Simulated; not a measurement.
# SnAu: tests of the settings

This session on SnAu sets out to test the occupation rule and width.

The COD entry's cell or inner coordinates are ideal or old and differ from later refinements, so a difference from it is no clean test against experiment.

Method: DFT PBEsol, scalar-relativistic, plane waves, PAW.

2 further runs of the same task are left out: 1 for a known fault of the program, 1 set aside as unsound or not needed.

**What is known from experiment.**

Structure determination on bulk crystals gives $a = 4.322$ Å and $c = 5.523$ Å, values quoted from earlier work [1].

Core-level photoemission with Al K$\alpha$ radiation was applied to a layer about 11 nm thick, made by depositing tin on Au(111) at room temperature, with a Au:Sn ratio of 0.9. Line-shape fits place Sn $4d_{5/2}$ at $24.18 \pm 0.05$ eV below the Fermi level, deeper than in tin metal, and Au $4f_{7/2}$ at 84.87 eV; the gold fit also has a second component at lower binding energy [1]. Screening of the core hole lowers such energies relative to a frozen-orbital calculation.

For an interdiffused 5 nm Au/Sn bilayer on Si(100), Sn $3d_{5/2}$ lies at 485.0 eV, which the source reads as a shift of 1.0 eV from metallic tin and as confirming a bimetallic compound [2]. The same value is given for the AuSn and AuSn$_2$ samples, and tin metal is usually placed close to this energy too, so this line alone is weak evidence of alloying and does not identify the phase.

Valence-band photoemission from thick AuSn layers on Au(111), where the substrate signal is almost fully suppressed, shows Au $5d$ peaks at 4.9 and 7 eV below the Fermi level, with a shoulder at 5.9 eV between them [1]. A weaker peak at 1.3 eV, which grows with tin deposition, is assigned with the help of a calculation to hybridised Au $5d$ and Sn $5p$ states [1]. These are maxima of a spectrum weighted by photoemission cross-sections, not energies of single bands.

Sources

[1] "Electronic structure of Au-Sn compounds grown on Au(111)" (2019, arXiv:1911.10002)
[2] "Microstructure and Optical Properties of Nanostructural Thin Films Fabricated through Oxidation of Au–Sn Intermetallic Compounds" (2021, doi:10.3390/ma14144034)

This is context; the session makes no direct comparison.

## (1) The starting structure

It takes space group P6_3/mmc (No. 194, hexagonal). The conventional cell has a = 4.314 Å, b = 4.314 Å, c = 5.512 Å, α = 90.00°, β = 90.00°, γ = 120.00°. Around Sn (site symmetry -6m2) lie 6 Au at 2.85 Å. Au (site symmetry -3m) is surrounded by 2 Au at 2.76 Å and 6 Sn at 2.85 Å.

As a file:

```cif
data_structure
_symmetry_space_group_name_H-M 'P6_3/mmc'
_symmetry_Int_Tables_number 194
_cell_length_a 4.3140
_cell_length_b 4.3140
_cell_length_c 5.5120
_cell_angle_alpha 90.000
_cell_angle_beta 90.000
_cell_angle_gamma 120.000
_cell_volume 88.84
loop_
_atom_site_label
_atom_site_type_symbol
_atom_site_symmetry_multiplicity
_atom_site_Wyckoff_symbol
_atom_site_fract_x
_atom_site_fract_y
_atom_site_fract_z
_atom_site_occupancy
Sn1 Sn 2 c 0.33333 0.66667 0.25000 1
Au1 Au 2 a 0.00000 0.00000 0.00000 1
```

Source of the structure: the Crystallography Open Database. It is taken as it stands there.

## (2) The base input

Input file input.yaml:

```yaml
crystal:
  lattice:
    - [4.3139984447, 0.0, 0.0]
    - [-2.1569992223, 3.736032245, 0.0]
    - [0.0, 0.0, 5.512]
  atoms:
    - { symbol: Sn, position: [0.3333333333, 0.6666666667, 0.25] }
    - { symbol: Sn, position: [0.6666666667, 0.3333333333, 0.75] }
    - { symbol: Au, position: [0.0, 0.0, 0.0] }
    - { symbol: Au, position: [0.0, 0.0, 0.5] }
basis:
  ecutwfc: 420
kpoints:
  mp_grid: { grid: [12, 12, 8] }
hamiltonian:
  xc: pbesol
scf:
  occupations: { method: gaussian, width: 0.1 }
output:
  forces: true
  stress: true
  eigenvalues: true
  populations: true
```

Its results, from an earlier run: -9478.6341 eV/atom at zero smearing, pressure 1.58 GPa, largest force 0.000 eV/Å, no gap on the mesh, in 6 SCF cycles and 28 s.

## (3) Occupation rule and width: Gaussian 0.01 eV

input.yaml, as its differences from that of step 2:

```diff
@@ -17,3 +17,3 @@
 scf:
-  occupations: { method: gaussian, width: 0.1 }
+  occupations: { method: gaussian, width: 0.01 }
 output:
@@ -22,2 +22 @@
   eigenvalues: true
-  populations: true
```

Run with:

```console
$ dft run input.yaml --threads 1 --pin off --max-ram 2560MiB --backend cpu --events-out ev --progress --plain --runs-dir out
```

Log, shortened:

```text
Warning: RAYON_NUM_THREADS=1 ignored (pool sized by the plan → 1); use --threads N
[...]
Pseudopotentials: kind: paw
Pseudopotential: Sn, paw, valence charge 14, recommended cutoff 420 eV (normal), Sn.paw
Pseudopotential: Au, paw, valence charge 19, recommended cutoff 420 eV (normal), Au.paw
Functional definition: PBEsol
[...]
Crystal: 4 atoms, lattice volume = 88.838 Å³
Basis set: ecut = 420 eV, 1753 PW (Γ), exchange–correlation on 60×60×80 points (8 copies of the dense FFT grid, shifted against one another)
Bands: 40, of which v1, the nominal top of the filled ones, is band 33 counted from 1 (32 counted from 0)
Symmetry: 24 space group operations
Space group: P63/mmc (ITA 194), of the structure as read, at distance tolerance 4.5e-5 Å
k-points: 95 of 1152
[...]
SCF iter   1: F=—  HF=-37914.538506 eV  |F-HF|=—  |Δ(HF+E_count)|=         —  Δρ=3.91e-3  dr2=1.06e-2  ethr=1.77e-3  ⟨swp⟩=7.1  Hψ=15718  notcnv=0
[...]
SCF iter   7: F=-37914.535649 eV  HF=-37914.535649 eV  |F-HF|=1.97e-9  |Δ(HF+E_count)|=   2.41e-8  Δρ=2.92e-6  dr2=7.50e-9  ethr=1.52e-10  ⟨swp⟩=8.5  Hψ=14122  notcnv=0
[...]
SCF converged after 7 iterations
Free energy (F): -37914.535649 eV
[...]
E sigma→0 (E₀):  -37914.535560 eV
Entropy (-TS):   -0.000179 eV (-0.045 meV/atom)
Fermi energy:    14.522698 eV
[...]
--- Forces (eV/Å), atoms counted from 1 ---
  atom   1  Sn    -0.00000000    -0.00000000     0.00000000
  atom   2  Sn     0.00000000     0.00000000     0.00000000
  atom   3  Au    -0.00000000    -0.00000000     0.00000000
  atom   4  Au     0.00000000     0.00000000     0.00000000
[...]
--- Stress (GPa, compression-positive) ---
        1.548036       0.000000       0.000000
        0.000000       1.548036       0.000000
        0.000000       0.000000       1.736166
  P = ⅓ Tr σ = 1.6107 GPa (16.107 kbar)
--- Band table (eV; the first three rows and the last of 95) ---
[...]
```

Run time: 23 s. Hardware: 1 thread of Intel Xeon at 2.50GHz (Skylake/Cascade Lake), shared host; peak memory 0.54 GiB.

Read-out: -9478.6339 eV/atom at zero smearing, pressure 1.61 GPa and no gap on the mesh.

## (4) Occupation rule and width: Gaussian 0.5 eV

input.yaml, as its differences from that of step 3:

```diff
@@ -17,3 +17,3 @@
 scf:
-  occupations: { method: gaussian, width: 0.01 }
+  occupations: { method: gaussian, width: 0.5 }
 output:
```

Run with:

```console
$ dft run input.yaml --threads 1 --pin off --max-ram 2560MiB --backend cpu --events-out ev --progress --plain --runs-dir out
```

Log, shortened:

```text
Warning: RAYON_NUM_THREADS=1 ignored (pool sized by the plan → 1); use --threads N
band count auto-derived: 41 (N_el = 66.0; filled up to band 33; 40 by the electrons, moments and atoms)
[...]
[... 4 set-up lines as earlier in the session ...]
[...]
Crystal: 4 atoms, lattice volume = 88.838 Å³
Basis set: ecut = 420 eV, 1753 PW (Γ), exchange–correlation on 60×60×80 points (8 copies of the dense FFT grid, shifted against one another)
Bands: 41, of which v1, the nominal top of the filled ones, is band 33 counted from 1 (32 counted from 0)
[... 2 set-up lines as earlier in the session ...]
k-points: 95 of 1152
[...]
SCF iter   1: F=—  HF=-37914.624847 eV  |F-HF|=—  |Δ(HF+E_count)|=         —  Δρ=3.98e-3  dr2=1.19e-2  ethr=1.77e-3  ⟨swp⟩=7.1  Hψ=15287  notcnv=0
[...]
SCF iter   6: F=-37914.621655 eV  HF=-37914.621655 eV  |F-HF|=1.12e-9  |Δ(HF+E_count)|=   8.05e-8  Δρ=2.70e-6  dr2=7.49e-9  ethr=1.52e-10  ⟨swp⟩=9.3  Hψ=17145  notcnv=0
[...]
SCF converged after 6 iterations
Free energy (F): -37914.621655 eV
[...]
E sigma→0 (E₀):  -37914.534979 eV
Entropy (-TS):   -0.173352 eV (-43.338 meV/atom)
Fermi energy:    14.541644 eV
[...]
--- Forces (eV/Å), atoms counted from 1 ---
  atom   1  Sn    -0.00000000    -0.00000000     0.00000000
  atom   2  Sn     0.00000000     0.00000000     0.00000000
  atom   3  Au    -0.00000000     0.00000000    -0.00000000
  atom   4  Au    -0.00000000    -0.00000000     0.00000000
[...]
--- Stress (GPa, compression-positive) ---
        1.471049       0.000000       0.000000
        0.000000       1.471049       0.000000
        0.000000       0.000000       1.991408
  P = ⅓ Tr σ = 1.6445 GPa (16.445 kbar)
--- Band table (eV; the first three rows and the last of 95) ---
[...]
```

Run time: 25 s. Hardware: 1 thread of Intel Xeon at 2.50GHz (Skylake/Cascade Lake), shared host; peak memory 0.55 GiB.

Read-out: -9478.6337 eV/atom at zero smearing, pressure 1.64 GPa and no gap on the mesh.

## (5) Occupation rule and width set to Fermi–Dirac 0.01 eV

input.yaml, as its differences from that of step 4:

```diff
@@ -17,3 +17,3 @@
 scf:
-  occupations: { method: gaussian, width: 0.5 }
+  occupations: { method: fermi_dirac, width: 0.01 }
 output:
```

Run with:

```console
$ dft run input.yaml --threads 1 --pin off --max-ram 2560MiB --backend cpu --events-out ev --progress --plain --runs-dir out
```

Log, shortened:

```text
Warning: RAYON_NUM_THREADS=1 ignored (pool sized by the plan → 1); use --threads N
[...]
[... 4 set-up lines as earlier in the session ...]
[...]
Crystal: 4 atoms, lattice volume = 88.838 Å³
Basis set: ecut = 420 eV, 1753 PW (Γ), exchange–correlation on 60×60×80 points (8 copies of the dense FFT grid, shifted against one another)
Bands: 40, of which v1, the nominal top of the filled ones, is band 33 counted from 1 (32 counted from 0)
[... 2 set-up lines as earlier in the session ...]
k-points: 95 of 1152
[...]
SCF iter   1: F=—  HF=-37914.538949 eV  |F-HF|=—  |Δ(HF+E_count)|=         —  Δρ=3.91e-3  dr2=1.07e-2  ethr=1.77e-3  ⟨swp⟩=7.1  Hψ=15718  notcnv=0
[...]
SCF iter   6: F=-37914.536064 eV  HF=-37914.536064 eV  |F-HF|=1.46e-10  |Δ(HF+E_count)|=   6.02e-9  Δρ=1.67e-6  dr2=1.45e-9  ethr=9.26e-11  ⟨swp⟩=7.5  Hψ=17068  notcnv=0
[...]
SCF converged after 6 iterations
Free energy (F): -37914.536064 eV
[...]
E sigma→0 (E₀):  -37914.535639 eV
Entropy (-TS):   -0.000850 eV (-0.212 meV/atom)
Fermi energy:    14.529034 eV
[...]
--- Forces (eV/Å), atoms counted from 1 ---
  atom   1  Sn    -0.00000000    -0.00000000     0.00000000
  atom   2  Sn     0.00000000     0.00000000     0.00000000
  atom   3  Au     0.00000000    -0.00000000     0.00000000
  atom   4  Au     0.00000000    -0.00000000     0.00000000
[...]
--- Stress (GPa, compression-positive) ---
        1.510874       0.000000       0.000000
        0.000000       1.510874       0.000000
        0.000000       0.000000       1.773813
  P = ⅓ Tr σ = 1.5985 GPa (15.985 kbar)
--- Band table (eV; the first three rows and the last of 95) ---
[...]
```

Run time: 26 s. Hardware: 1 thread of Intel Xeon at 2.50GHz (Skylake/Cascade Lake), shared host; peak memory 0.54 GiB.

Result: -9478.6339 eV/atom at zero smearing, pressure 1.60 GPa and no gap on the mesh.

## (6) Occupation rule and width set to Fermi–Dirac 0.05 eV

input.yaml, as its differences from that of step 5:

```diff
@@ -17,3 +17,3 @@
 scf:
-  occupations: { method: fermi_dirac, width: 0.01 }
+  occupations: { method: fermi_dirac, width: 0.05 }
 output:
```

Run with:

```console
$ dft run input.yaml --threads 1 --pin off --max-ram 2560MiB --backend cpu --events-out ev --progress --plain --runs-dir out
```

Log, shortened:

```text
Warning: RAYON_NUM_THREADS=1 ignored (pool sized by the plan → 1); use --threads N
[...]
[... 4 set-up lines as earlier in the session ...]
[...]
Crystal: 4 atoms, lattice volume = 88.838 Å³
Basis set: ecut = 420 eV, 1753 PW (Γ), exchange–correlation on 60×60×80 points (8 copies of the dense FFT grid, shifted against one another)
Bands: 40, of which v1, the nominal top of the filled ones, is band 33 counted from 1 (32 counted from 0)
[... 2 set-up lines as earlier in the session ...]
k-points: 95 of 1152
[...]
SCF iter   1: F=—  HF=-37914.545316 eV  |F-HF|=—  |Δ(HF+E_count)|=         —  Δρ=3.94e-3  dr2=1.11e-2  ethr=1.77e-3  ⟨swp⟩=6.9  Hψ=15589  notcnv=0  defer=24
[...]
SCF iter   6: F=-37914.542306 eV  HF=-37914.542306 eV  |F-HF|=6.40e-10  |Δ(HF+E_count)|=   6.57e-8  Δρ=2.40e-6  dr2=5.68e-9  ethr=1.52e-10  ⟨swp⟩=9.0  Hψ=16204  notcnv=0
[...]
SCF converged after 6 iterations
Free energy (F): -37914.542306 eV
[...]
E sigma→0 (E₀):  -37914.536525 eV
Entropy (-TS):   -0.011562 eV (-2.890 meV/atom)
Fermi energy:    14.547351 eV
[...]
--- Forces (eV/Å), atoms counted from 1 ---
  atom   1  Sn    -0.00000000    -0.00000000     0.00000000
  atom   2  Sn     0.00000000     0.00000000     0.00000000
  atom   3  Au     0.00000000    -0.00000000     0.00000000
  atom   4  Au    -0.00000000     0.00000000     0.00000000
[...]
--- Stress (GPa, compression-positive) ---
        1.433238       0.000000       0.000000
       -0.000000       1.433238       0.000000
        0.000000       0.000000       1.860614
  P = ⅓ Tr σ = 1.5757 GPa (15.757 kbar)
--- Band table (eV; the first three rows and the last of 95) ---
[...]
```

Wall time 23 s (1 thread of Intel Xeon at 2.50GHz (Skylake/Cascade Lake), shared host); peak memory 0.54 GiB.

Read-out: -9478.6341 eV/atom at zero smearing, pressure 1.58 GPa and no gap on the mesh.

## (7) Occupation rule and width: Methfessel–Paxton 0.02 eV

input.yaml, as its differences from that of step 6:

```diff
@@ -17,3 +17,3 @@
 scf:
-  occupations: { method: fermi_dirac, width: 0.05 }
+  occupations: { method: methfessel_paxton, width: 0.02 }
 output:
```

Run with:

```console
$ dft run input.yaml --threads 1 --pin off --max-ram 2560MiB --backend cpu --events-out ev --progress --plain --runs-dir out
```

Log, shortened:

```text
[...]
SCF converged after 6 iterations
Stability not checked: this state was not tested for a lower state beside it, because cold or Methfessel-Paxton smearing, or corrected tetrahedra, fill the levels in a way that the test cannot read (fill_not_monotonic; see scf.lower_state_search)
Free energy (F): -37914.535564 eV
[...]
E sigma→0 (E₀):  -37914.535547 eV
Entropy (-TS):   -0.000069 eV (-0.017 meV/atom)
Fermi energy:    14.523052 eV
[...]
--- Forces (eV/Å), atoms counted from 1 ---
  atom   1  Sn    -0.00000000    -0.00000000     0.00000000
  atom   2  Sn     0.00000000     0.00000000     0.00000000
  atom   3  Au    -0.00000000    -0.00000000     0.00000000
  atom   4  Au    -0.00000000    -0.00000000    -0.00000000
[...]
--- Stress (GPa, compression-positive) ---
        1.541602       0.000000       0.000000
        0.000000       1.541602       0.000000
        0.000000       0.000000       1.733342
  P = ⅓ Tr σ = 1.6055 GPa (16.055 kbar)
--- Band table (eV; the first three rows and the last of 95) ---
[...]
```

Wall time 23 s (1 thread of Intel Xeon at 2.50GHz (Skylake/Cascade Lake), shared host); peak memory 0.54 GiB.

This run gives -9478.6339 eV/atom at zero smearing, pressure 1.61 GPa and no gap on the mesh.

## (8) Occupation rule and width: Methfessel–Paxton 0.1 eV

input.yaml, as its differences from that of step 7:

```diff
@@ -17,3 +17,3 @@
 scf:
-  occupations: { method: methfessel_paxton, width: 0.02 }
+  occupations: { method: methfessel_paxton, width: 0.1 }
 output:
```

Run with:

```console
$ dft run input.yaml --threads 1 --pin off --max-ram 2560MiB --backend cpu --events-out ev --progress --plain --runs-dir out
```

Log, shortened:

```text
[...]
SCF converged after 6 iterations
Stability not checked: this state was not tested for a lower state beside it, because cold or Methfessel-Paxton smearing, or corrected tetrahedra, fill the levels in a way that the test cannot read (fill_not_monotonic; see scf.lower_state_search)
Free energy (F): -37914.536393 eV
[...]
E sigma→0 (E₀):  -37914.536163 eV
Entropy (-TS):   -0.000917 eV (-0.229 meV/atom)
Fermi energy:    14.545289 eV
[...]
--- Forces (eV/Å), atoms counted from 1 ---
  atom   1  Sn    -0.00000000    -0.00000000     0.00000000
  atom   2  Sn     0.00000000     0.00000000     0.00000000
  atom   3  Au     0.00000000     0.00000000     0.00000000
  atom   4  Au     0.00000000     0.00000000     0.00000000
[...]
--- Stress (GPa, compression-positive) ---
        1.451126       0.000000       0.000000
        0.000000       1.451126       0.000000
        0.000000       0.000000       1.854325
  P = ⅓ Tr σ = 1.5855 GPa (15.855 kbar)
--- Band table (eV; the first three rows and the last of 95) ---
[...]
```

It took 23 s on 1 thread of Intel Xeon at 2.50GHz (Skylake/Cascade Lake), shared host; peak memory 0.54 GiB.

Read-out: -9478.6340 eV/atom at zero smearing, pressure 1.59 GPa and no gap on the mesh.

## (9) Occupation rule and width: Methfessel–Paxton 0.3 eV

input.yaml, as its differences from that of step 8:

```diff
@@ -17,3 +17,3 @@
 scf:
-  occupations: { method: methfessel_paxton, width: 0.1 }
+  occupations: { method: methfessel_paxton, width: 0.3 }
 output:
```

Run with:

```console
$ dft run input.yaml --threads 1 --pin off --max-ram 2560MiB --backend cpu --events-out ev --progress --plain --runs-dir out
```

Log, shortened:

```text
Warning: RAYON_NUM_THREADS=1 ignored (pool sized by the plan → 1); use --threads N
[...]
[... 4 set-up lines as earlier in the session ...]
[...]
Crystal: 4 atoms, lattice volume = 88.838 Å³
Basis set: ecut = 420 eV, 1753 PW (Γ), exchange–correlation on 60×60×80 points (8 copies of the dense FFT grid, shifted against one another)
Bands: 40, of which v1, the nominal top of the filled ones, is band 33 counted from 1 (32 counted from 0)
[... 2 set-up lines as earlier in the session ...]
k-points: 95 of 1152
[...]
SCF iter   1: F=—  HF=-37914.540156 eV  |F-HF|=—  |Δ(HF+E_count)|=         —  Δρ=3.95e-3  dr2=1.12e-2  ethr=1.77e-3  ⟨swp⟩=6.5  Hψ=14705  notcnv=0
[...]
SCF converged after 6 iterations
Stability not checked: this state was not tested for a lower state beside it, because cold or Methfessel-Paxton smearing, or corrected tetrahedra, fill the levels in a way that the test cannot read (fill_not_monotonic; see scf.lower_state_search)
Free energy (F): -37914.537109 eV
[...]
E sigma→0 (E₀):  -37914.537155 eV
Entropy (-TS):   0.000182 eV (0.046 meV/atom)
Fermi energy:    14.548595 eV
[...]
--- Forces (eV/Å), atoms counted from 1 ---
  atom   1  Sn    -0.00000000    -0.00000000     0.00000000
  atom   2  Sn     0.00000000     0.00000000     0.00000000
  atom   3  Au     0.00000000    -0.00000000    -0.00000000
  atom   4  Au     0.00000000    -0.00000000     0.00000000
[...]
--- Stress (GPa, compression-positive) ---
        1.412559       0.000000       0.000000
        0.000000       1.412559       0.000000
        0.000000       0.000000       1.820866
  P = ⅓ Tr σ = 1.5487 GPa (15.487 kbar)
--- Band table (eV; the first three rows and the last of 95) ---
[...]
```

It took 22 s on 1 thread of Intel Xeon at 2.50GHz (Skylake/Cascade Lake), shared host; peak memory 0.54 GiB.

Read-out: -9478.6343 eV/atom at zero smearing, pressure 1.55 GPa and no gap on the mesh.

## (10) Occupation rule and width: Methfessel–Paxton 0.5 eV

input.yaml, as its differences from that of step 9:

```diff
@@ -17,3 +17,3 @@
 scf:
-  occupations: { method: methfessel_paxton, width: 0.3 }
+  occupations: { method: methfessel_paxton, width: 0.5 }
 output:
```

Run with:

```console
$ dft run input.yaml --threads 1 --pin off --max-ram 2560MiB --backend cpu --events-out ev --progress --plain --runs-dir out
```

Log, shortened:

```text
[...]
SCF converged after 6 iterations
Stability not checked: this state was not tested for a lower state beside it, because cold or Methfessel-Paxton smearing, or corrected tetrahedra, fill the levels in a way that the test cannot read (fill_not_monotonic; see scf.lower_state_search)
Free energy (F): -37914.534946 eV
[...]
E sigma→0 (E₀):  -37914.537581 eV
Entropy (-TS):   0.010539 eV (2.635 meV/atom)
Fermi energy:    14.547906 eV
[...]
--- Forces (eV/Å), atoms counted from 1 ---
  atom   1  Sn    -0.00000000    -0.00000000     0.00000000
  atom   2  Sn     0.00000000     0.00000000     0.00000000
  atom   3  Au     0.00000000     0.00000000    -0.00000000
  atom   4  Au    -0.00000000    -0.00000000     0.00000000
[...]
--- Stress (GPa, compression-positive) ---
        1.350812       0.000000       0.000000
        0.000000       1.350812       0.000000
        0.000000       0.000000       1.848680
  P = ⅓ Tr σ = 1.5168 GPa (15.168 kbar)
--- Band table (eV; the first three rows and the last of 95) ---
[...]
```

Wall time 24 s (1 thread of Intel Xeon at 2.50GHz (Skylake/Cascade Lake), shared host); peak memory 0.55 GiB.

Read-out: -9478.6344 eV/atom at zero smearing, pressure 1.52 GPa and no gap on the mesh.

## (11) Occupation rule and width set to cold 0.05 eV

input.yaml, as its differences from that of step 10:

```diff
@@ -17,3 +17,3 @@
 scf:
-  occupations: { method: methfessel_paxton, width: 0.5 }
+  occupations: { method: cold, width: 0.05 }
 output:
```

Run with:

```console
$ dft run input.yaml --threads 1 --pin off --max-ram 2560MiB --backend cpu --events-out ev --progress --plain --runs-dir out
```

Log, shortened:

```text
[...]
SCF converged after 6 iterations
Stability not checked: this state was not tested for a lower state beside it, because cold or Methfessel-Paxton smearing, or corrected tetrahedra, fill the levels in a way that the test cannot read (fill_not_monotonic; see scf.lower_state_search)
Free energy (F): -37914.535695 eV
[...]
E sigma→0 (E₀):  -37914.535468 eV
Entropy (-TS):   -0.000679 eV (-0.170 meV/atom)
Fermi energy:    14.539216 eV
[...]
--- Forces (eV/Å), atoms counted from 1 ---
  atom   1  Sn    -0.00000000    -0.00000000     0.00000000
  atom   2  Sn     0.00000000     0.00000000     0.00000000
  atom   3  Au    -0.00000000    -0.00000000     0.00000000
  atom   4  Au     0.00000000    -0.00000000     0.00000000
[...]
--- Stress (GPa, compression-positive) ---
        1.482220       0.000000       0.000000
        0.000000       1.482220       0.000000
        0.000000       0.000000       1.791275
  P = ⅓ Tr σ = 1.5852 GPa (15.852 kbar)
--- Band table (eV; the first three rows and the last of 95) ---
[...]
```

Run time: 23 s. Hardware: 1 thread of Intel Xeon at 2.50GHz (Skylake/Cascade Lake), shared host; peak memory 0.54 GiB.

Result: -9478.6339 eV/atom at zero smearing, pressure 1.59 GPa and no gap on the mesh.

(Part 1 of 2 ends here.)
